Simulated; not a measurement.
# K2ThMo3O12: field gradients as cell or settings change, part 2 of 4

Aim: follow the field gradients at the nuclei of K2ThMo3O12 through further changes. The cell is a refined structure from the COD. Its positions were relaxed in an earlier run. Planned: a check of shift with algorithm with ecutwfc; a check of method with width; x stretched by -3 %; a check of symmetry.

DFT, PBE, plane-wave PAW, default files, scalar-relativistic, as far as a step names no other.

## Step 3: Trying other settings (scf.occupations.method = cold, scf.occupations.width = 0.001)

input.yaml reads:

```yaml
crystal:
  lattice:
    - [8.8245, -6.0715, 0.0]
    - [8.8245, 6.0715, 0.0]
    - [-1.4578505903, 0.0, 5.167077036]
  atoms:
    - { symbol: K, position: [0.7894477936, 0.5451293987, 0.4228644323] }
    - { symbol: K, position: [0.4548706013, 0.2105522064, 0.0771355677] }
    - { symbol: K, position: [0.2105522064, 0.4548706013, 0.5771355677] }
    - { symbol: K, position: [0.5451293987, 0.7894477936, 0.9228644323] }
    - { symbol: Th, position: [0.1283779527, 0.8716220473, 0.75] }
    - { symbol: Th, position: [0.8716220473, 0.1283779527, 0.25] }
    - { symbol: Mo, position: [0.3573240343, 0.6426759657, 0.25] }
    - { symbol: Mo, position: [0.6426759657, 0.3573240343, 0.75] }
    - { symbol: Mo, position: [0.9541028511, 0.7319014771, 0.1017025079] }
    - { symbol: Mo, position: [0.2680985229, 0.0458971489, 0.3982974921] }
    - { symbol: Mo, position: [0.0458971489, 0.2680985229, 0.8982974921] }
    - { symbol: Mo, position: [0.7319014771, 0.9541028511, 0.6017025079] }
    - { symbol: O, position: [0.9654656726, 0.8860028246, 0.3485362612] }
    - { symbol: O, position: [0.1139971754, 0.0345343274, 0.1514637388] }
    - { symbol: O, position: [0.0345343274, 0.1139971754, 0.6514637388] }
    - { symbol: O, position: [0.8860028246, 0.9654656726, 0.8485362612] }
    - { symbol: O, position: [0.365587704, 0.4857568791, 0.064555458] }
    - { symbol: O, position: [0.5142431209, 0.634412296, 0.435444542] }
    - { symbol: O, position: [0.634412296, 0.5142431209, 0.935444542] }
    - { symbol: O, position: [0.4857568791, 0.365587704, 0.564555458] }
    - { symbol: O, position: [0.8028471805, 0.7464465379, 0.8884038624] }
    - { symbol: O, position: [0.2535534621, 0.1971528195, 0.6115961376] }
    - { symbol: O, position: [0.1971528195, 0.2535534621, 0.1115961376] }
    - { symbol: O, position: [0.7464465379, 0.8028471805, 0.3884038624] }
    - { symbol: O, position: [0.9933399782, 0.5924610371, 0.2500702515] }
    - { symbol: O, position: [0.4075389629, 0.0066600218, 0.2499297485] }
    - { symbol: O, position: [0.0066600218, 0.4075389629, 0.7499297485] }
    - { symbol: O, position: [0.5924610371, 0.9933399782, 0.7500702515] }
    - { symbol: O, position: [0.2304080401, 0.6846747529, 0.460776627] }
    - { symbol: O, position: [0.3153252471, 0.7695919599, 0.039223373] }
    - { symbol: O, position: [0.7695919599, 0.3153252471, 0.539223373] }
    - { symbol: O, position: [0.6846747529, 0.2304080401, 0.960776627] }
    - { symbol: O, position: [0.9209751072, 0.2975495329, 0.1013028427] }
    - { symbol: O, position: [0.7024504671, 0.0790248928, 0.3986971573] }
    - { symbol: O, position: [0.0790248928, 0.7024504671, 0.8986971573] }
    - { symbol: O, position: [0.2975495329, 0.9209751072, 0.6013028427] }
kpoints:
  mp_grid: { grid: [2, 2, 4] }
scf:
  occupations: { method: cold, width: 0.001 }
hamiltonian:
  xc: pbe
  pseudopotentials: { kind: paw }
output:
  forces: true
  stress: true
  populations: true
  efg:
    quadrupole_moments_barn: { K: 0.0603, Mo: -0.022, O: -0.02558 }
    contact_densities: true
  write_density: true
  write_potential: true
  elf: true
  volumetric_format: npy
```

Run with:

```bash
dft run input.yaml --threads 1 --pin off --max-ram 3072MiB --backend cpu --events-out ev --progress --plain --runs-dir out
```

Log:

```text
Warning: RAYON_NUM_THREADS=1 ignored (pool sized by the plan → 1); use --threads N
Th: projections on atomic orbitals take those of the free atom [Xe 4f14 5d10] 5f0 6s2 6p6 6d2 7s2, of charge +0.00 (hamiltonian.pseudopotentials.projection_atoms); the dataset's partial waves leave at most 9.8e-5 of an orbital's norm unspanned inside its sphere
Mo, Th: output.efg is read without spin–orbit coupling, which moves field gradients at and beside such atoms by some per cent and up to a factor of two; PAW files take it under magnetization.noncollinear and magnetization.spin_orbit
Engine: dft, x86_64-unknown-linux-gnu
Pseudopotentials: kind: paw
Pseudopotential: K, paw, valence charge 9, recommended cutoff 420 eV (normal), K.paw
Pseudopotential: Th, paw, valence charge 12, recommended cutoff 420 eV (normal), Th.paw
Pseudopotential: Mo, paw, valence charge 14, recommended cutoff 420 eV (normal), Mo.paw
Pseudopotential: O, paw, valence charge 6, recommended cutoff 420 eV (normal), O.paw
Functional definition: PBE
  parameter kappa = 0.804
  parameter beta = 0.06672455060314922
  exchange = pbe_x(kappa = kappa, mu = beta*pi^2/3)
  correlation = pbe_c(beta = beta)
Crystal: 36 atoms, lattice volume = 553.683 Å³
Basis set: ecut = 420 eV, 10805 PW (Γ), exchange–correlation on 144×144×72 points (8 copies of the dense FFT grid, shifted against one another)
Bands: 180, of which v1, the nominal top of the filled ones, is band 144 counted from 1 (143 counted from 0)
Symmetry: 4 space group operations
Space group: C2/c (ITA 15), of the structure as read, at distance tolerance 8.2e-5 Å
k-points: 9 of 16
Non-local potential: K, projectors of the file, l = 0: 3, l = 1: 2, l = 2: 2
Non-local potential: Th, projectors of the file, l = 0: 3, l = 1: 2, l = 2: 2, l = 3: 3
Non-local potential: Mo, projectors of the file, l = 0: 3, l = 1: 2, l = 2: 2, l = 3: 1
Non-local potential: O, projectors of the file, l = 0: 2, l = 1: 2, l = 2: 1
PAW form: soft (Blöchl's): semilocal exchange-correlation on the pseudo side does not see the compensation charge
PAW one-centre angular grid: K, 110 points (default); XC on 64 Gauss nodes
PAW one-centre angular grid: Th, 590 points (default); XC on 64 Gauss nodes
PAW one-centre angular grid: Mo, 590 points (default); XC on 64 Gauss nodes
PAW one-centre angular grid: O, 110 points (default); XC on 64 Gauss nodes
Initial density: superposition of atomic densities (neutral atoms: chi_scale 0, normalization atom), corrected by the library's trained network
Initial wavefunctions: pseudopotential atomic-orbital guess
Functional: x = pbe(κ = 0.804, μ = 0.2195149727645171), c = pbe(β = 0.06672455060314922)
SCF iter   1: F=—  HF=-76000.034688 eV  |F-HF|=—  |Δ(HF+E_count)|=         —  Δρ=3.05e-3  dr2=5.58e-2  ethr=1.77e-3  ⟨swp⟩=6.4  Hψ=5952  notcnv=0  defer=154
preconditioner: auto → Resta (q_TF=auto, 2.447 Å⁻¹)  ε∞=5.2  [insulator: Δε(μ)=3.601 eV  Ē_g=11.656 eV  σ=0.001 eV  W_gap=1.00  n_scr=134 (ndim 8)  ℏωp=23.8 eV  f_vac=0.100  D(μ)=0.00/eV (n_scr^D=0)  ε∞_Penn≈5.2]
SCF iter   2: F=—  HF=-76000.035637 eV  |F-HF|=—  |Δ(HF+E_count)|=   9.49e-4  S|Δr|=    0.00e0  Δρ=1.77e-3  dr2=1.28e-2  ethr=1.94e-5  ⟨swp⟩=2.0  Hψ=2949  notcnv=0  defer=264
SCF iter   3: F=—  HF=-76000.036810 eV  |F-HF|=—  |Δ(HF+E_count)|=   1.17e-3  S|Δr|=    0.00e0  Δρ=8.46e-4  dr2=5.17e-3  ethr=4.44e-6  ⟨swp⟩=3.3  Hψ=2381  notcnv=0  defer=264
SCF iter   4: F=—  HF=-76000.037174 eV  |F-HF|=—  |Δ(HF+E_count)|=   3.64e-4  S|Δr|=    0.00e0  Δρ=2.65e-4  dr2=6.00e-4  ethr=1.79e-6  ⟨swp⟩=3.7  Hψ=2149  notcnv=0  defer=264
SCF iter   5: F=—  HF=-76000.037161 eV  |F-HF|=—  |Δ(HF+E_count)|=   1.23e-5  S|Δr|=    0.00e0  Δρ=2.05e-4  dr2=2.77e-4  ethr=2.08e-7  ⟨swp⟩=3.3  Hψ=2349  notcnv=0  defer=264
SCF iter   6: F=—  HF=-76000.037113 eV  |F-HF|=—  |Δ(HF+E_count)|=   4.85e-5  S|Δr|=    0.00e0  Δρ=5.98e-5  dr2=2.75e-5  ethr=9.63e-8  ⟨swp⟩=3.0  Hψ=2324  notcnv=0  defer=264
SCF iter   7: F=—  HF=-76000.038113 eV  |F-HF|=—  |Δ(HF+E_count)|=   1.00e-3  S|Δr|=    0.00e0  Δρ=4.99e-5  dr2=1.48e-5  ethr=9.57e-9  ⟨swp⟩=2.0  Hψ=2702  notcnv=0  defer=264
SCF iter   8: F=—  HF=-76000.038112 eV  |F-HF|=—  |Δ(HF+E_count)|=   1.06e-6  S|Δr|=    0.00e0  Δρ=1.39e-5  dr2=1.11e-6  ethr=5.12e-9  ⟨swp⟩=2.0  Hψ=2214  notcnv=0  defer=264
SCF iter   9: F=—  HF=-76000.038113 eV  |F-HF|=—  |Δ(HF+E_count)|=   9.05e-7  S|Δr|=    0.00e0  Δρ=1.07e-5  dr2=6.98e-7  ethr=3.85e-10  ⟨swp⟩=2.0  Hψ=2280  notcnv=0  defer=264
SCF iter  10: F=-76000.038113 eV  HF=-76000.038113 eV  |F-HF|=3.29e-8  |Δ(HF+E_count)|=   1.44e-9  S|Δr|=    0.00e0  Δρ=3.83e-6  dr2=8.95e-8  ethr=3.47e-11  ⟨swp⟩=12.9  Hψ=12603  notcnv=0
SCF 1 converged in 10 iterations: F = -76000.038113 eV  dr2 = 8.95e-8
SCF converged after 10 iterations
Stability not checked: this state was not tested for a lower state beside it, because cold or Methfessel-Paxton smearing, or corrected tetrahedra, fill the levels in a way that the test cannot read (fill_not_monotonic; see scf.lower_state_search)
Free energy (F): -76000.038113 eV
Harris-Foulkes:  -76000.038113 eV  (|F-HF|=3.29e-8)
Internal energy: -76000.038113 eV  (E = F + TS)
E sigma→0 (E₀):  -76000.038113 eV
Fermi energy:    7.290059 eV
Step filling:    the computed levels leave a gap of 3.5683 eV = 3568.3 smearing widths at the electron count; against every level under it full and every level over it empty, smearing changes F+E_penalty+E_count by +0.00e0 meV and its σ→0 estimate by +0.00e0 meV
--- Per-component energies (eV) ---
[... 14 lines left out ...]
--- Forces (eV/Å), atoms counted from 1 ---
  atom   1  K      0.00106425    -0.00000235    -0.00036200
  atom   2  K     -0.00106425    -0.00000235     0.00036200
  atom   3  K     -0.00106425     0.00000235     0.00036200
  atom   4  K      0.00106425     0.00000235    -0.00036200
  atom   5  Th     0.00000000    -0.00636614     0.00000000
  atom   6  Th    -0.00000000     0.00636614     0.00000000
  atom   7  Mo    -0.00000000     0.00034215     0.00000000
  atom   8  Mo     0.00000000    -0.00034215     0.00000000
  atom   9  Mo    -0.00410170     0.00917248    -0.00569314
  atom  10  Mo     0.00410170     0.00917248     0.00569314
  atom  11  Mo     0.00410170    -0.00917248     0.00569314
  atom  12  Mo    -0.00410170    -0.00917248    -0.00569314
  atom  13  O      0.00353843    -0.00215407     0.00119385
  atom  14  O     -0.00353843    -0.00215407    -0.00119385
  atom  15  O     -0.00353843     0.00215407    -0.00119385
  atom  16  O      0.00353843     0.00215407     0.00119385
  atom  17  O     -0.00144728    -0.00305290     0.00061763
  atom  18  O      0.00144728    -0.00305290    -0.00061763
  atom  19  O      0.00144728     0.00305290    -0.00061763
  atom  20  O     -0.00144728     0.00305290     0.00061763
  atom  21  O      0.00648763     0.00047907    -0.00154006
  atom  22  O     -0.00648763     0.00047907     0.00154006
  atom  23  O     -0.00648763    -0.00047907     0.00154006
  atom  24  O      0.00648763    -0.00047907    -0.00154006
  atom  25  O     -0.00092606    -0.00242136     0.00092491
  atom  26  O      0.00092606    -0.00242136    -0.00092491
  atom  27  O      0.00092606     0.00242136    -0.00092491
  atom  28  O     -0.00092606     0.00242136     0.00092491
  atom  29  O     -0.00342102    -0.00035031     0.00304879
  atom  30  O      0.00342102    -0.00035031    -0.00304879
  atom  31  O      0.00342102     0.00035031    -0.00304879
  atom  32  O     -0.00342102     0.00035031     0.00304879
  atom  33  O     -0.00098381     0.00140924    -0.00150704
  atom  34  O      0.00098381     0.00140924     0.00150704
  atom  35  O      0.00098381    -0.00140924     0.00150704
  atom  36  O     -0.00098381    -0.00140924    -0.00150704
  max |Σ_I F_I| component: 1.08e-18 eV/Å
--- Stress (GPa, compression-positive) ---
        2.305807       0.000000      -0.064144
        0.000000       2.211573      -0.000000
       -0.064144      -0.000000       2.245658
  P = ⅓ Tr σ = 2.2543 GPa (22.543 kbar)
--- PAW observables at the nuclei: V_zz in 10²¹ V/m², potentials from the cell's mean, atoms counted from 1 ---
  atom   1  K  V_zz =    +1.201681   η = 0.6869   by run symmetry: allowed   C_q = +1.7521 MHz
            electrostatic potential = -2068.543954 V   contact ρ = 34766.626664 e/Å³
  atom   2  K  V_zz =    +1.201681   η = 0.6869   by run symmetry: allowed   C_q = +1.7521 MHz
            electrostatic potential = -2068.543954 V   contact ρ = 34766.626664 e/Å³
  atom   3  K  V_zz =    +1.201681   η = 0.6869   by run symmetry: allowed   C_q = +1.7521 MHz
            electrostatic potential = -2068.543954 V   contact ρ = 34766.626664 e/Å³
  atom   4  K  V_zz =    +1.201681   η = 0.6869   by run symmetry: allowed   C_q = +1.7521 MHz
            electrostatic potential = -2068.543954 V   contact ρ = 34766.626664 e/Å³
  atom   5  Th V_zz =   -16.724889   η = 0.9432   by run symmetry: allowed
            electrostatic potential = -20410.649899 V   contact ρ = 31074690.585543 e/Å³
  atom   6  Th V_zz =   -16.724889   η = 0.9432   by run symmetry: allowed
            electrostatic potential = -20410.649899 V   contact ρ = 31074690.585543 e/Å³
  atom   7  Mo V_zz =    +2.333515   η = 0.9324   by run symmetry: allowed   C_q = -1.2413 MHz
            electrostatic potential = -6346.815595 V   contact ρ = 595300.055462 e/Å³
  atom   8  Mo V_zz =    +2.333515   η = 0.9324   by run symmetry: allowed   C_q = -1.2413 MHz
            electrostatic potential = -6346.815595 V   contact ρ = 595300.055462 e/Å³
  atom   9  Mo V_zz =    +6.243000   η = 0.7233   by run symmetry: allowed   C_q = -3.3210 MHz
            electrostatic potential = -6346.473590 V   contact ρ = 595298.331743 e/Å³
  atom  10  Mo V_zz =    +6.243000   η = 0.7233   by run symmetry: allowed   C_q = -3.3210 MHz
            electrostatic potential = -6346.473590 V   contact ρ = 595298.331743 e/Å³
  atom  11  Mo V_zz =    +6.243000   η = 0.7233   by run symmetry: allowed   C_q = -3.3210 MHz
            electrostatic potential = -6346.473590 V   contact ρ = 595298.331743 e/Å³
  atom  12  Mo V_zz =    +6.243000   η = 0.7233   by run symmetry: allowed   C_q = -3.3210 MHz
            electrostatic potential = -6346.473590 V   contact ρ = 595298.331743 e/Å³
  atom  13  O  V_zz =    +3.604329   η = 0.2418   by run symmetry: allowed   C_q = -2.2294 MHz
            electrostatic potential = -622.285883 V   contact ρ = 2157.799598 e/Å³
  atom  14  O  V_zz =    +3.604329   η = 0.2418   by run symmetry: allowed   C_q = -2.2294 MHz
            electrostatic potential = -622.285883 V   contact ρ = 2157.799598 e/Å³
  atom  15  O  V_zz =    +3.604329   η = 0.2418   by run symmetry: allowed   C_q = -2.2294 MHz
            electrostatic potential = -622.285883 V   contact ρ = 2157.799598 e/Å³
  atom  16  O  V_zz =    +3.604329   η = 0.2418   by run symmetry: allowed   C_q = -2.2294 MHz
            electrostatic potential = -622.285883 V   contact ρ = 2157.799598 e/Å³
  atom  17  O  V_zz =    -2.116096   η = 0.1869   by run symmetry: allowed   C_q = +1.3089 MHz
            electrostatic potential = -622.882251 V   contact ρ = 2160.208239 e/Å³
  atom  18  O  V_zz =    -2.116096   η = 0.1869   by run symmetry: allowed   C_q = +1.3089 MHz
            electrostatic potential = -622.882251 V   contact ρ = 2160.208239 e/Å³
  atom  19  O  V_zz =    -2.116096   η = 0.1869   by run symmetry: allowed   C_q = +1.3089 MHz
            electrostatic potential = -622.882251 V   contact ρ = 2160.208239 e/Å³
  atom  20  O  V_zz =    -2.116096   η = 0.1869   by run symmetry: allowed   C_q = +1.3089 MHz
            electrostatic potential = -622.882251 V   contact ρ = 2160.208239 e/Å³
  atom  21  O  V_zz =    -2.350858   η = 0.3761   by run symmetry: allowed   C_q = +1.4541 MHz
            electrostatic potential = -622.685643 V   contact ρ = 2160.199016 e/Å³
  atom  22  O  V_zz =    -2.350858   η = 0.3761   by run symmetry: allowed   C_q = +1.4541 MHz
            electrostatic potential = -622.685643 V   contact ρ = 2160.199016 e/Å³
  atom  23  O  V_zz =    -2.350858   η = 0.3761   by run symmetry: allowed   C_q = +1.4541 MHz
            electrostatic potential = -622.685643 V   contact ρ = 2160.199016 e/Å³
  atom  24  O  V_zz =    -2.350858   η = 0.3761   by run symmetry: allowed   C_q = +1.4541 MHz
            electrostatic potential = -622.685643 V   contact ρ = 2160.199016 e/Å³
  atom  25  O  V_zz =    -2.238489   η = 0.2493   by run symmetry: allowed   C_q = +1.3846 MHz
            electrostatic potential = -622.626343 V   contact ρ = 2160.482603 e/Å³
  atom  26  O  V_zz =    -2.238489   η = 0.2493   by run symmetry: allowed   C_q = +1.3846 MHz
            electrostatic potential = -622.626343 V   contact ρ = 2160.482603 e/Å³
  atom  27  O  V_zz =    -2.238489   η = 0.2493   by run symmetry: allowed   C_q = +1.3846 MHz
            electrostatic potential = -622.626343 V   contact ρ = 2160.482603 e/Å³
  atom  28  O  V_zz =    -2.238489   η = 0.2493   by run symmetry: allowed   C_q = +1.3846 MHz
            electrostatic potential = -622.626343 V   contact ρ = 2160.482603 e/Å³
  atom  29  O  V_zz =    +3.408748   η = 0.6574   by run symmetry: allowed   C_q = -2.1084 MHz
            electrostatic potential = -622.673600 V   contact ρ = 2158.308112 e/Å³
  atom  30  O  V_zz =    +3.408748   η = 0.6574   by run symmetry: allowed   C_q = -2.1084 MHz
            electrostatic potential = -622.673600 V   contact ρ = 2158.308112 e/Å³
  atom  31  O  V_zz =    +3.408748   η = 0.6574   by run symmetry: allowed   C_q = -2.1084 MHz
            electrostatic potential = -622.673600 V   contact ρ = 2158.308112 e/Å³
  atom  32  O  V_zz =    +3.408748   η = 0.6574   by run symmetry: allowed   C_q = -2.1084 MHz
            electrostatic potential = -622.673600 V   contact ρ = 2158.308112 e/Å³
  atom  33  O  V_zz =    +2.993762   η = 0.9403   by run symmetry: allowed   C_q = -1.8517 MHz
            electrostatic potential = -622.470408 V   contact ρ = 2158.731060 e/Å³
  atom  34  O  V_zz =    +2.993762   η = 0.9403   by run symmetry: allowed   C_q = -1.8517 MHz
            electrostatic potential = -622.470408 V   contact ρ = 2158.731060 e/Å³
  atom  35  O  V_zz =    +2.993762   η = 0.9403   by run symmetry: allowed   C_q = -1.8517 MHz
            electrostatic potential = -622.470408 V   contact ρ = 2158.731060 e/Å³
  atom  36  O  V_zz =    +2.993762   η = 0.9403   by run symmetry: allowed   C_q = -1.8517 MHz
            electrostatic potential = -622.470408 V   contact ρ = 2158.731060 e/Å³
--- Band table (eV; the first three rows and the last of 9) ---
[... 4 lines left out ...]
--- Löwdin populations: 36 sites ---
  site symbol       q [e]
[... 36 lines left out ...]
  spilling = 0.004880 (of n_electrons = 288.000000)
```

Wall time 71 s (1 thread of an x86-64 CPU, shared host); peak memory 1.4 GiB.

State: gap on the mesh 3.57 eV, largest force 0.012 eV/Å, pressure 2.3 GPa.

Beside the values of step 1 (V_zz in 10²¹ V/m²):

```csv
site,atoms,"V_zz, PBE relaxed","V_zz, new settings","η, PBE relaxed","η, new settings"
K,"1, 2, 3, …",1.20,1.20,0.69,0.69
Th,"5, 6",-16.72,-16.72,0.94,0.94
Mo7,"7, 8",2.33,2.33,0.93,0.93
Mo9,"9, 10, 11, …",6.24,6.24,0.72,0.72
O13,"13, 14, 15, …",3.60,3.60,0.24,0.24
O17,"17, 18, 19, …",-2.12,-2.12,0.19,0.19
O21,"21, 22, 23, …",-2.35,-2.35,0.38,0.38
O25,"25, 26, 27, …",-2.24,-2.24,0.25,0.25
O29,"29, 30, 31, …",3.41,3.41,0.66,0.66
O33,"33, 34, 35, …",2.99,2.99,0.94,0.94
```

The sizes of the gradients above 0.15 moved by less than 0.1 % at any site. The free energy stayed within 0.1 meV/atom.

Density in a lattice plane of the grid's cell (edges 10.71 and 10.71 Å, at 0.077 of the third edge), which holds K and Mo and O.

Ten even steps from '0' (0.01 e/Å³) to '9' (6.93 e/Å³):
```
000000000000000000000000
000000000000000000000000
000000010000000000000000
000000165100011000000132
400000047200000000000289
610000001100000000000059
100000001000000000000001
000000001000000000000000
000000002200000100000000
000000017920000010000000
000000002630000000000000
000000000000000000000000
000000000000000000000221
111132000010000000000495
100178200144200012000143
000013100145410001100000
000000000013200000001100
001000000000000000001100
014300000000000000000000
002410000000000000000000
```
Columns run along the first of these edges and rows up along the second, over one cell in 24 and 20 even steps from the bottom left corner. Atoms in the plane (fractional): K at (0.45, 0.21), Mo at (0.95, 0.73), O at (0.37, 0.49), O at (0.92, 0.30).

ELF in the same plane.

Ten even steps from ' ' (0.00) to '@' (0.88):
```
  ..++##**--    ::****--                  ....  
            ....    ..    ::..                  
          ::##%%##::  ..**%%##::    ..::..      
..::--..  ==%%%%%%@@::  ##@@@@**    ::++----##**
##::**++  ..##%%**@@**  ::%%%%**    ..++==++##**
%%--++##::  ..==**##++..    ::..      ::--::####
==..::==::    ::--::..                    ..::==
++--..      ..::::::..    ..++##++..      ..++**
##++::      ==##%%##==..  ..##@@%%++        ==**
::..        ++@@##==@@**    ++%%@@##::        ..
            ::##@@%%@@%%..  ..++**++..          
        ..    ..++##%%**..      ....    ==**++::
..  ..++##++..              ..----..  ..%%@@@@##
==::::##%%@@%%....##%%##--  --##%%##--  ##@@==%%
**::::**##**@@==..@@@@@@@@--..##@@@@##....##%%%%
==..  --%%@@@@++  %%@@**@@%%  --%%%%**::::::--**
        ::++++::  ::@@@@@@%%..  ::--::==%%%%==  
..##%%**::            --**--          ==%%@@##..
..%%@@@@%%--  ::++**==                ..==++==..
  **@@@@@@++..::**%%%%++                  ....  
```
Columns run along the first of these edges and rows up along the second, over one cell in 24 and 20 even steps from the bottom left corner. Atoms in the plane (fractional): K at (0.45, 0.21), Mo at (0.95, 0.73), O at (0.37, 0.49), O at (0.92, 0.30).

Both are smooth fields of the valence electrons: close to the nuclei they are not physical.

Maxima of ELF outside the ion cores: 0.87 beside O, off the lines to its neighbours, 0.6 Å from O; 0.87 in the shell around O, 0.6 Å from O.

(Continued in part 3 of 4.)
